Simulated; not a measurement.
**TiPd3: stress in a strained cell**

Aim: deform TiPd3 (equal xx and yy strain of -2 %) and compute stress, forces and field gradients with LAPW, PAW and all-electron datasets made for the crystal.

Computed with an electronic-structure code (DFT LDA, scalar-relativistic, unless a step's input says otherwise).

## 1. The system as given

Symmetry: Pm-3m, No. 221, cubic system. The conventional cell has a = 3.820 Å, b = 3.820 Å, c = 3.820 Å, α = 90.00°, β = 90.00°, γ = 90.00°. Ti (site symmetry m-3m) has 12 Pd at 2.70 Å in its first shell of neighbours. Pd (site symmetry 4/mmm) is surrounded by 4 Ti at 2.70 Å and 8 Pd at 2.70 Å.

Structure file:

```
CELL_PARAMETERS angstrom
3.82000 0.00000 0.00000
0.00000 3.82000 0.00000
0.00000 0.00000 3.82000
ATOMIC_POSITIONS crystal
Ti 0.00000 0.00000 0.00000
Pd 0.00000 0.50000 0.50000
Pd 0.50000 0.00000 0.50000
Pd 0.50000 0.50000 0.00000
```

Atoms are numbered in the order of the input: Ti1, Pd2, Pd3, Pd4.

## 2. After the deformation

Space group Pm-3m before, P4/mmm after.

## 3. All-electron LAPW

The input, input.yaml:

```yaml
crystal:
  lattice:
    - [3.7436, 0.0, 0.0]
    - [0.0, 3.7436, 0.0]
    - [0.0, 0.0, 3.82]
  atoms:
    - { symbol: Ti, position: [0.0, 0.0, 0.0] }
    - { symbol: Pd, position: [0.0, 0.5, 0.5] }
    - { symbol: Pd, position: [0.5, 0.0, 0.5] }
    - { symbol: Pd, position: [0.5, 0.5, 0.0] }
kpoints:
  mp_grid: { grid: [11, 11, 11] }
  band_path:
    path:
      - [0.0, 0.0, 0.0]
      - [0.0, 0.5, 0.0]
      - [0.5, 0.5, 0.0]
      - [0.0, 0.0, 0.0]
      - [0.0, 0.0, 0.5]
      - [0.0, 0.5, 0.5]
      - [0.5, 0.5, 0.5]
      - [0.0, 0.0, 0.5]
      - [0.0, 0.5, 0.0]
    npoints: 5
scf:
  occupations: { method: fermi_dirac, width: 0.05 }
hamiltonian:
  xc: lda
  pseudopotentials: { kind: all_electron, lapw: { basis_error: 0.001 } }
output:
  forces: true
  stress: true
  eigenvalues: true
```

Launch:

```sh
$ dft run input.yaml --threads 1 --pin off --max-ram 4096MiB --backend cpu --events-out ev --progress --plain --runs-dir out
```

The program printed, shortened:

```text
LAPW: plane waves up to 8.730 Å⁻¹, error target 1.0e-3 eV per atom; small_component_spin mean_spin; Ti in spheres of 1.324 Å, 12 of its electrons in bands, Dirac shells []; Pd in spheres of 1.324 Å, 28 of its electrons in bands, Dirac shells []
[...]
Pseudopotentials: kind: all_electron
Pseudopotential: Ti, LAPW, valence charge 12, Koelling and Harmon's equation, gaussian nucleus
Pseudopotential: Pd, LAPW, valence charge 28, Koelling and Harmon's equation, gaussian nucleus
Functional definition: SPW92
[...]
Crystal: 4 atoms, lattice volume = 53.536 Å³
Basis set: ecut = 290.34867513511597 eV, 619 PW (Γ), exchange–correlation at level 2
Bands: 58, of which v1, the nominal top of the filled ones, is band 48 counted from 1 (47 counted from 0)
Symmetry: 16 space group operations
Space group: P4/mmm (ITA 123), of the structure as read, at distance tolerance 3.8e-5 Å
k-points: 126 of 1331
[...]
SCF iter   1: F=—  HF=-434732.627591 eV  |F-HF|=—  |Δ(HF+E_count)|=         —  Δρ=2.08e-1  dr2=5.14e1  ethr=5.35e-2  ⟨swp⟩=2.0  Hψ=45124  notcnv=0
[...]
the basis was enlarged: its passes take 530.9 KiB over the memory plan, 1 of 1 planned eigensolver slots
[...]
SCF iter  14: F=-434722.438679 eV  HF=-434722.438679 eV  |F-HF|=1.27e-8  |Δ(HF+E_count)|=   2.68e-9  Δρ=3.84e-6  dr2=7.09e-9  ethr=1.52e-10  ⟨swp⟩=2.0  Hψ=21473  notcnv=0
[...]
NSCF: frozen V_eff on 41 k-points
SCF converged after 14 iterations
Free energy (F): -434722.438679 eV
[...]
E sigma→0 (E₀):  -434722.433369 eV
Entropy (-TS):   -0.010621 eV (-2.655 meV/atom)
Fermi energy:    23.570120 eV
[...]
--- Forces (eV/Å), atoms counted from 1 ---
  atom   1  Ti    -0.00000000     0.00000000     0.00000000
  atom   2  Pd    -0.00000000    -0.00000000     0.00000000
  atom   3  Pd    -0.00000000    -0.00000000    -0.00000000
  atom   4  Pd    -0.00000000    -0.00000000    -0.00000000
[...]
--- Stress (GPa, compression-positive) ---
       14.312627      -0.000000      -0.000000
       -0.000000      14.312627      -0.000000
       -0.000000      -0.000000      10.518532
  P = ⅓ Tr σ = 13.0479 GPa (130.479 kbar)
--- Band table (eV; the first three rows and the last of 126) ---
[...]
```

Wall time 3.3 min (1 thread of Intel Xeon Platinum 8175M at 2.50GHz (Skylake/Cascade Lake), shared host); peak memory 1.2 GiB.

This run gives: pressure 13.05 GPa; no gap.

## 4. PAW on the default files

The input, input.yaml:

```yaml
crystal:
  lattice:
    - [3.7436, 0.0, 0.0]
    - [0.0, 3.7436, 0.0]
    - [0.0, 0.0, 3.82]
  atoms:
    - { symbol: Ti, position: [0.0, 0.0, 0.0] }
    - { symbol: Pd, position: [0.0, 0.5, 0.5] }
    - { symbol: Pd, position: [0.5, 0.0, 0.5] }
    - { symbol: Pd, position: [0.5, 0.5, 0.0] }
kpoints:
  mp_grid: { grid: [11, 11, 11] }
scf:
  occupations: { method: fermi_dirac, width: 0.05 }
hamiltonian:
  xc: lda
  pseudopotentials: { kind: paw }
output:
  forces: true
  stress: true
  eigenvalues: true
  efg: { contact_densities: true }
```

Launch:

```sh
$ dft run input.yaml --threads 1 --pin off --max-ram 4096MiB --backend cpu --events-out ev --progress --plain --runs-dir out
```

The program printed, shortened:

```text
Pd: output.efg is read without spin–orbit coupling, which moves field gradients at and beside such atoms by some per cent and up to a factor of two; PAW files take it under magnetization.noncollinear and magnetization.spin_orbit
[...]
Pseudopotentials: kind: paw
Pseudopotential: Ti, paw, valence charge 12, recommended cutoff 420 eV (normal)
Pseudopotential: Pd, paw, valence charge 18, recommended cutoff 420 eV (normal)
[... 1 set-up line as earlier in the session ...]
[...]
Crystal: 4 atoms, lattice volume = 53.536 Å³
Basis set: ecut = 420 eV, 1029 PW (Γ)
Bands: 40, of which v1, the nominal top of the filled ones, is band 33 counted from 1 (32 counted from 0)
[... 2 set-up lines as earlier in the session ...]
k-points: 126 of 1331
[...]
--- Stress (GPa, compression-positive) ---
       14.276860      -0.000000      -0.000000
       -0.000000      14.276860      -0.000000
       -0.000000      -0.000000      10.488685
  P = ⅓ Tr σ = 13.0141 GPa (130.141 kbar)
--- PAW observables at the nuclei: V_zz in 10²¹ V/m², potentials from the cell's mean, atoms counted from 1 ---
  atom   1  Ti V_zz =    +0.091786   η = 0.0000   by run symmetry: allowed
            electrostatic potential = -2539.862441 V   contact ρ = 56426.988924 e/Å³
  atom   2  Pd V_zz =    -8.516966   η = 0.1334   by run symmetry: allowed
            electrostatic potential = -7256.905978 V   contact ρ = 862124.130114 e/Å³
  atom   3  Pd V_zz =    -8.516966   η = 0.1334   by run symmetry: allowed
            electrostatic potential = -7256.905978 V   contact ρ = 862124.130114 e/Å³
  atom   4  Pd V_zz =    -8.691245   η = 0.0000   by run symmetry: allowed
            electrostatic potential = -7256.831555 V   contact ρ = 862124.989875 e/Å³
--- Band table (eV; the first three rows and the last of 126) ---
[...]
```

Wall time 13 s (1 thread of Intel Xeon Platinum 8175M at 2.50GHz (Skylake/Cascade Lake), shared host); peak memory 0.57 GiB.

Result: pressure 13.01 GPa; no gap; Vzz Ti1 0.09 (η = 0.00), Pd2 -8.52 (η = 0.13), Pd4 -8.69 (η = 0.00) (10²¹ V/m²).

## 5. All-electron PAW on datasets made for the crystal

Edit input.yaml of step 4 so:

```diff
@@ -16,3 +16,3 @@
   xc: lda
-  pseudopotentials: { kind: paw }
+  pseudopotentials: { kind: all_electron, datasets: crystal }
 output:
```

Launch:

```sh
$ dft run input.yaml --threads 1 --pin off --max-ram 4096MiB --backend cpu --events-out ev --progress --plain --runs-dir out
```

The program printed, shortened:

```text
[...]
band count auto-derived: 25 (N_el = 34.0; filled up to band 17; 21 by the electrons, moments and atoms)
Pd: output.efg is read without spin–orbit coupling, which moves field gradients at and beside such atoms by some per cent and up to a factor of two; PAW files take it under magnetization.noncollinear and magnetization.spin_orbit
[...]
[... 1 set-up line as earlier in the session ...]
Pseudopotential: Ti, paw, valence charge 12, recommended cutoff 300 eV (normal), Koelling and Harmon's equation, gaussian nucleus
Pseudopotential: Pd, paw, valence charge 18, recommended cutoff 300 eV (normal), Koelling and Harmon's equation, gaussian nucleus
[... 1 set-up line as earlier in the session ...]
[...]
Crystal: 4 atoms, lattice volume = 53.536 Å³
Basis set: ecut = 300 eV, 619 PW (Γ)
Bands: 25, of which v1, the nominal top of the filled ones, is band 17 counted from 1 (16 counted from 0)
[...]
       -0.000000      14.311104      -0.000000
       -0.000000      -0.000000      10.516256
  P = ⅓ Tr σ = 13.0462 GPa (130.462 kbar)
  It holds what live shells' own plane waves past their cutoff add
--- PAW observables at the nuclei: V_zz in 10²¹ V/m², potentials from the cell's mean, atoms counted from 1 ---
  atom   1  Ti V_zz =    +0.101661   η = 0.0000   by run symmetry: allowed
            electrostatic potential = -2536.780131 V   contact ρ = 56473.530925 e/Å³
  atom   2  Pd V_zz =    -8.473707   η = 0.1347   by run symmetry: allowed
            electrostatic potential = -7252.842260 V   contact ρ = 862114.482704 e/Å³
  atom   3  Pd V_zz =    -8.473707   η = 0.1347   by run symmetry: allowed
            electrostatic potential = -7252.842260 V   contact ρ = 862114.482742 e/Å³
  atom   4  Pd V_zz =    -8.639110   η = 0.0000   by run symmetry: allowed
            electrostatic potential = -7252.769948 V   contact ρ = 862115.371785 e/Å³
--- Band table (eV; the first three rows and the last of 126) ---
[... band rows left out ...]
[...]
```

Wall time 60 s (1 thread of Intel Xeon Platinum 8175M at 2.50GHz (Skylake/Cascade Lake), shared host); peak memory 1.2 GiB.

Read from it: pressure 13.05 GPa; no gap; Vzz Ti1 0.10 (η = 0.00), Pd2 -8.47 (η = 0.13), Pd4 -8.64 (η = 0.00) (10²¹ V/m²).

## 6. Stress and forces compared

Stress (GPa, compression positive):

| method | xx | yy | zz | yz | xz | xy |
| --- | --- | --- | --- | --- | --- | --- |
| LAPW | 14.31 | 14.31 | 10.52 | 0.00 | 0.00 | 0.00 |
| PAW | 14.28 | 14.28 | 10.49 | 0.00 | 0.00 | 0.00 |
| crystal datasets | 14.31 | 14.31 | 10.52 | 0.00 | 0.00 | 0.00 |

| method | pressure (GPa) | Vzz Ti1 (10²¹ V/m²) | Vzz Pd2 (10²¹ V/m²) | Vzz Pd4 (10²¹ V/m²) | SCF cycles, by the record's count |
| --- | --- | --- | --- | --- | --- |
| LAPW | 13.05 | – | – | – | 14 |
| PAW | 13.01 | 0.09 | -8.52 | -8.69 | 6 |
| crystal datasets | 13.05 | 0.10 | -8.47 | -8.64 | 10 |

## 7. What came out

```
                                 quantity                                              value
                                 pressure  LAPW 13.05, PAW 13.01, crystal datasets 13.05 GPa
largest shear or deviatoric stress (LAPW)                                           2.53 GPa
```

**Reading.** The largest part of the stress beyond the pressure is 2.53 GPa in size, in the zz component; the atoms are carried along and not relaxed. No run of the undeformed cell stands beside it, so pressure and stress hold what the given cell had before the change, as far as its symmetry allows. PAW: stress within 0.04 GPa of LAPW. Crystal datasets: stress within 0.01 GPa of LAPW.
